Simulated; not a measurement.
# NaCl: what the functional changes

How much do pressure and electronic structure of NaCl hang on the functional? The cell is held and solved under LDA, PBEsol, r²SCAN. Some runs scale the volume too.


Computed with an electronic-structure code (DFT, scalar-relativistic, functionals as named in each step, unless a step's input says otherwise).

## Step 1: The starting structure

The structure is cubic, space group Fm-3m (No. 225). Conventional cell: a = 5.663 Å, b = 5.663 Å, c = 5.663 Å, α = 90.00°, β = 90.00°, γ = 90.00°. Na (site symmetry m-3m) is surrounded by 6 Cl at 2.83 Å. Cl (site symmetry m-3m) is surrounded by 6 Na at 2.83 Å.

As a file:

```cif
data_structure
_symmetry_space_group_name_H-M 'P 1'
_symmetry_Int_Tables_number 1
_cell_length_a 4.0047
_cell_length_b 4.0047
_cell_length_c 4.0047
_cell_angle_alpha 60.000
_cell_angle_beta 60.000
_cell_angle_gamma 60.000
_cell_volume 45.41
loop_
_atom_site_label
_atom_site_type_symbol
_atom_site_fract_x
_atom_site_fract_y
_atom_site_fract_z
_atom_site_occupancy
Na1 Na 0.00000 0.00000 0.00000 1
Cl1 Cl 0.50000 0.50000 0.50000 1
```

Atoms are numbered in the order of the input: Na1, Cl2.

## Step 2: LDA, LAPW

input.yaml reads:

```yaml
crystal:
  lattice:
    - [0.0, 2.83175, 2.83175]
    - [2.83175, 0.0, 2.83175]
    - [2.83175, 2.83175, 0.0]
  atoms:
    - { symbol: Na, position: [0.0, 0.0, 0.0] }
    - { symbol: Cl, position: [0.5, 0.5, 0.5] }
kpoints:
  mp_grid: { grid: [7, 7, 7] }
  band_path:
    path:
      - [0.0, 0.0, 0.0]
      - [0.5, 0.0, 0.5]
      - [0.625, 0.25, 0.625]
      - [0.375, 0.375, 0.75]
      - [0.0, 0.0, 0.0]
      - [0.5, 0.5, 0.5]
      - [0.5, 0.25, 0.75]
      - [0.5, 0.0, 0.5]
    npoints: 5
scf:
  occupations: { method: fermi_dirac, width: 0.03 }
hamiltonian:
  xc: lda
  pseudopotentials: { kind: all_electron, lapw: { basis_error: 0.00025 } }
output:
  forces: true
  stress: true
  eigenvalues: true
```

Command:

```
dft run input.yaml --threads 1 --pin off --max-ram 2048MiB --backend cpu --events-out ev --progress --plain --runs-dir out
```

Log, cut to the lines that bear on the results:

```text
LAPW: plane waves up to 7.117 Å⁻¹, error target 2.5e-4 eV per atom; small_component_spin mean_spin; Na in spheres of 1.412 Å, 9 of its electrons in bands, Dirac shells []; Cl in spheres of 1.419 Å, 15 of its electrons in bands, Dirac shells []
[...]
Pseudopotentials: kind: all_electron
Pseudopotential: Na, LAPW, valence charge 9, Koelling and Harmon's equation, gaussian nucleus
Pseudopotential: Cl, LAPW, valence charge 15, Koelling and Harmon's equation, gaussian nucleus
Functional definition: SPW92
[...]
Crystal: 2 atoms, lattice volume = 45.415 Å³
Basis set: ecut = 192.98240052636152 eV, 283 PW (Γ), exchange–correlation at level 2
Bands: 16, of which v1, the nominal top of the filled ones, is band 12 counted from 1 (11 counted from 0)
Symmetry: 48 space group operations
Space group: Fm-3m (ITA 225), of the structure as read, at distance tolerance 3.6e-5 Å
k-points: 20 of 343
[...]
SCF iter   1: F=—  HF=-16926.823983 eV  |F-HF|=—  |Δ(HF+E_count)|=         —  Δρ=1.99e-2  dr2=3.54e-1  ethr=1.48e-3  ⟨swp⟩=2.0  Hψ=2043  notcnv=0
[...]
SCF iter   6: F=-16926.623792 eV  HF=-16926.623792 eV  |F-HF|=2.68e-8  |Δ(HF+E_count)|=   3.89e-7  Δρ=7.85e-6  dr2=2.84e-8  ethr=6.61e-10  ⟨swp⟩=2.0  Hψ=880  notcnv=0
[...]
NSCF: frozen V_eff on 36 k-points
SCF converged after 6 iterations
Free energy (F): -16926.623792 eV
[...]
E sigma→0 (E₀):  -16926.623792 eV
Fermi energy:    3.314147 eV
[...]
--- Forces (eV/Å), atoms counted from 1 ---
  atom   1  Na    -0.00000000     0.00000000     0.00000000
  atom   2  Cl     0.00000000    -0.00000000     0.00000000
[...]
--- Stress (GPa, compression-positive) ---
       -2.666616       0.000000      -0.000000
        0.000000      -2.666616      -0.000000
       -0.000000      -0.000000      -2.666616
  P = ⅓ Tr σ = -2.6666 GPa (-26.666 kbar)
--- Band table (eV; the first three rows and the last of 20) ---
  k-point 0: bands = ["-241.4058", "-181.2866", "-181.2866", "-181.2866", "-47.3576", "-19.8534", "-19.8534", "-19.8534", "-11.6126", "0.9622", "0.9622", "0.9622", "5.6095", "11.7062", "11.7062", "11.7062"]
[...]
```

Run time: 8.8 s. Hardware: 1 thread of Intel Xeon Platinum 8259CL at 2.50GHz (Skylake/Cascade Lake), shared host; peak memory 0.28 GiB.

Read from it: pressure -2.67 GPa; gap 4.65 eV, direct at Γ.

## Step 3: LDA, PAW

input.yaml: that of step 2 with these lines changed.

```diff
@@ -25,3 +25,3 @@
   xc: lda
-  pseudopotentials: { kind: all_electron, lapw: { basis_error: 0.00025 } }
+  pseudopotentials: { kind: paw }
 output:
@@ -30 +30,2 @@
   eigenvalues: true
+  efg: { contact_densities: true }
```

Command:

```
dft run input.yaml --threads 1 --pin off --max-ram 2048MiB --backend cpu --events-out ev --progress --plain --runs-dir out
```

Log, cut to the lines that bear on the results:

```text
[...]
Pseudopotentials: kind: paw
Pseudopotential: Na, paw, valence charge 9, recommended cutoff 420 eV (normal)
Pseudopotential: Cl, paw, valence charge 7, recommended cutoff 420 eV (normal)
[... 1 set-up line as earlier in the session ...]
[...]
Crystal: 2 atoms, lattice volume = 45.415 Å³
Basis set: ecut = 420 eV, 893 PW (Γ)
Bands: 12, of which v1, the nominal top of the filled ones, is band 8 counted from 1 (7 counted from 0)
[... 2 set-up lines as earlier in the session ...]
k-points: 20 of 343
[...]
SCF iter   1: F=—  HF=-2514.299346 eV  |F-HF|=—  |Δ(HF+E_count)|=         —  Δρ=7.07e-3  dr2=1.64e-2  ethr=1.77e-3  ⟨swp⟩=6.0  Hψ=1394  notcnv=0
[...]
SCF iter   7: F=-2514.289030 eV  HF=-2514.289030 eV  |F-HF|=5.65e-9  |Δ(HF+E_count)|=   6.22e-8  Δρ=3.20e-6  dr2=7.00e-9  ethr=6.25e-10  ⟨swp⟩=4.0  Hψ=642  notcnv=0
[...]
Fermi energy:    3.118419 eV
[...]
--- Forces (eV/Å), atoms counted from 1 ---
  atom   1  Na    -0.00000000     0.00000000    -0.00000000
  atom   2  Cl     0.00000000    -0.00000000    -0.00000000
[...]
--- Stress (GPa, compression-positive) ---
       -2.671109       0.000000      -0.000000
       -0.000000      -2.671109       0.000000
       -0.000000      -0.000000      -2.671109
  P = ⅓ Tr σ = -2.6711 GPa (-26.711 kbar)
--- PAW observables at the nuclei: V_zz in 10²¹ V/m², potentials from the cell's mean, atoms counted from 1 ---
  atom   1  Na V_zz =    -0.000000   η = 0.0000   by run symmetry: forbidden
            electrostatic potential = -974.431115 V   contact ρ = 5836.467333 e/Å³
  atom   2  Cl V_zz =    -0.000000   η = 0.0000   by run symmetry: forbidden
            electrostatic potential = -1772.522421 V   contact ρ = 23903.895596 e/Å³
--- Band table (eV; the first three rows and the last of 20) ---
  k-point 0: bands = ["-47.5519", "-20.0537", "-20.0537", "-20.0537", "-11.8128", "0.7671", "0.7671", "0.7671", "5.4131", "11.5125", "11.5125", "11.5125"]
[...]
```

Run time: 2.5 s. Hardware: 1 thread of Intel Xeon Platinum 8259CL at 2.50GHz (Skylake/Cascade Lake), shared host; peak memory 0.35 GiB.

In short: pressure -2.67 GPa; gap 4.65 eV, direct at Γ.

## Step 4: PBEsol, LAPW

input.yaml: that of step 3 with these lines changed.

```diff
@@ -24,4 +24,4 @@
 hamiltonian:
-  xc: lda
-  pseudopotentials: { kind: paw }
+  xc: pbesol
+  pseudopotentials: { kind: all_electron, lapw: { basis_error: 0.00025 } }
 output:
@@ -30,2 +30 @@
   eigenvalues: true
-  efg: { contact_densities: true }
```

Command:

```
dft run input.yaml --threads 1 --pin off --max-ram 2048MiB --backend cpu --events-out ev --progress --plain --runs-dir out
```

Log, cut to the lines that bear on the results:

```text
LAPW: plane waves up to 7.117 Å⁻¹, error target 2.5e-4 eV per atom; small_component_spin mean_spin; Na in spheres of 1.414 Å, 9 of its electrons in bands, Dirac shells []; Cl in spheres of 1.418 Å, 15 of its electrons in bands, Dirac shells []
[...]
[... 3 set-up lines as earlier in the session ...]
Functional definition: PBEsol
[...]
Crystal: 2 atoms, lattice volume = 45.415 Å³
Basis set: ecut = 193.00354679387613 eV, 283 PW (Γ), exchange–correlation at level 2
Bands: 16, of which v1, the nominal top of the filled ones, is band 12 counted from 1 (11 counted from 0)
[... 2 set-up lines as earlier in the session ...]
k-points: 20 of 343
[...]
SCF iter   6: F=-16952.495663 eV  HF=-16952.495663 eV  |F-HF|=1.97e-7  |Δ(HF+E_count)|=   8.27e-7  Δρ=1.13e-5  dr2=7.54e-8  ethr=2.37e-9  ⟨swp⟩=3.0  Hψ=929  notcnv=0
[...]
NSCF: frozen V_eff on 36 k-points
SCF converged after 6 iterations
Free energy (F): -16952.495663 eV
[...]
E sigma→0 (E₀):  -16952.495663 eV
Fermi energy:    3.620623 eV
[...]
--- Forces (eV/Å), atoms counted from 1 ---
  atom   1  Na    -0.00000000     0.00000000     0.00000000
  atom   2  Cl     0.00000000     0.00000000     0.00000000
[...]
--- Stress (GPa, compression-positive) ---
       -0.779175      -0.000000       0.000000
       -0.000000      -0.779175      -0.000000
        0.000000      -0.000000      -0.779175
  P = ⅓ Tr σ = -0.7792 GPa (-7.792 kbar)
--- Band table (eV; the first three rows and the last of 20) ---
  k-point 0: bands = ["-241.7908", "-180.9974", "-180.9974", "-180.9974", "-47.4852", "-19.5649", "-19.5649", "-19.5649", "-11.4653", "1.1466", "1.1466", "1.1466", "6.0373", "12.0340", "12.0340", "12.0340"]
[...]
```

Run time: 5.2 s. Hardware: 1 thread of Intel Xeon Platinum 8259CL at 2.50GHz (Skylake/Cascade Lake), shared host; peak memory 0.29 GiB.

Result: pressure -0.78 GPa; gap 4.89 eV, direct at Γ.

## Step 5: PBEsol, PAW

input.yaml: that of step 4 with these lines changed.

```diff
@@ -25,3 +25,3 @@
   xc: pbesol
-  pseudopotentials: { kind: all_electron, lapw: { basis_error: 0.00025 } }
+  pseudopotentials: { kind: paw }
 output:
@@ -30 +30,2 @@
   eigenvalues: true
+  efg: { contact_densities: true }
```

Command:

```
dft run input.yaml --threads 1 --pin off --max-ram 2048MiB --backend cpu --events-out ev --progress --plain --runs-dir out
```

Log, cut to the lines that bear on the results:

```text
[...]
[... 4 set-up lines as earlier in the session ...]
[...]
Crystal: 2 atoms, lattice volume = 45.415 Å³
Basis set: ecut = 420 eV, 893 PW (Γ), exchange–correlation on 54×54×54 points (8 copies of the dense FFT grid, shifted against one another)
Bands: 12, of which v1, the nominal top of the filled ones, is band 8 counted from 1 (7 counted from 0)
[... 2 set-up lines as earlier in the session ...]
k-points: 20 of 343
[...]
SCF iter   1: F=—  HF=-2540.285788 eV  |F-HF|=—  |Δ(HF+E_count)|=         —  Δρ=2.78e-3  dr2=3.80e-3  ethr=1.77e-3  ⟨swp⟩=6.0  Hψ=1400  notcnv=0
[...]
Fermi energy:    3.428092 eV
[...]
--- Forces (eV/Å), atoms counted from 1 ---
  atom   1  Na    -0.00000000    -0.00000000     0.00000000
  atom   2  Cl     0.00000000    -0.00000000    -0.00000000
[...]
--- Stress (GPa, compression-positive) ---
       -0.783351      -0.000000       0.000000
        0.000000      -0.783351       0.000000
        0.000000      -0.000000      -0.783351
  P = ⅓ Tr σ = -0.7834 GPa (-7.834 kbar)
--- PAW observables at the nuclei: V_zz in 10²¹ V/m², potentials from the cell's mean, atoms counted from 1 ---
  atom   1  Na V_zz =    -0.000000   η = 0.0000   by run symmetry: forbidden
            electrostatic potential = -974.854854 V   contact ρ = 5875.884307 e/Å³
  atom   2  Cl V_zz =    -0.000000   η = 0.0000   by run symmetry: forbidden
            electrostatic potential = -1772.346662 V   contact ρ = 24015.749399 e/Å³
--- Band table (eV; the first three rows and the last of 20) ---
  k-point 0: bands = ["-47.6497", "-19.7268", "-19.7268", "-19.7268", "-11.6588", "0.9541", "0.9541", "0.9541", "5.8447", "11.8409", "11.8409", "11.8409"]
[...]
```

Wall time 2.8 s (1 thread of Intel Xeon Platinum 8259CL at 2.50GHz (Skylake/Cascade Lake), shared host); peak memory 0.36 GiB.

In short: pressure -0.78 GPa; gap 4.89 eV, direct at Γ.

(Continued in part 2 of 2.)
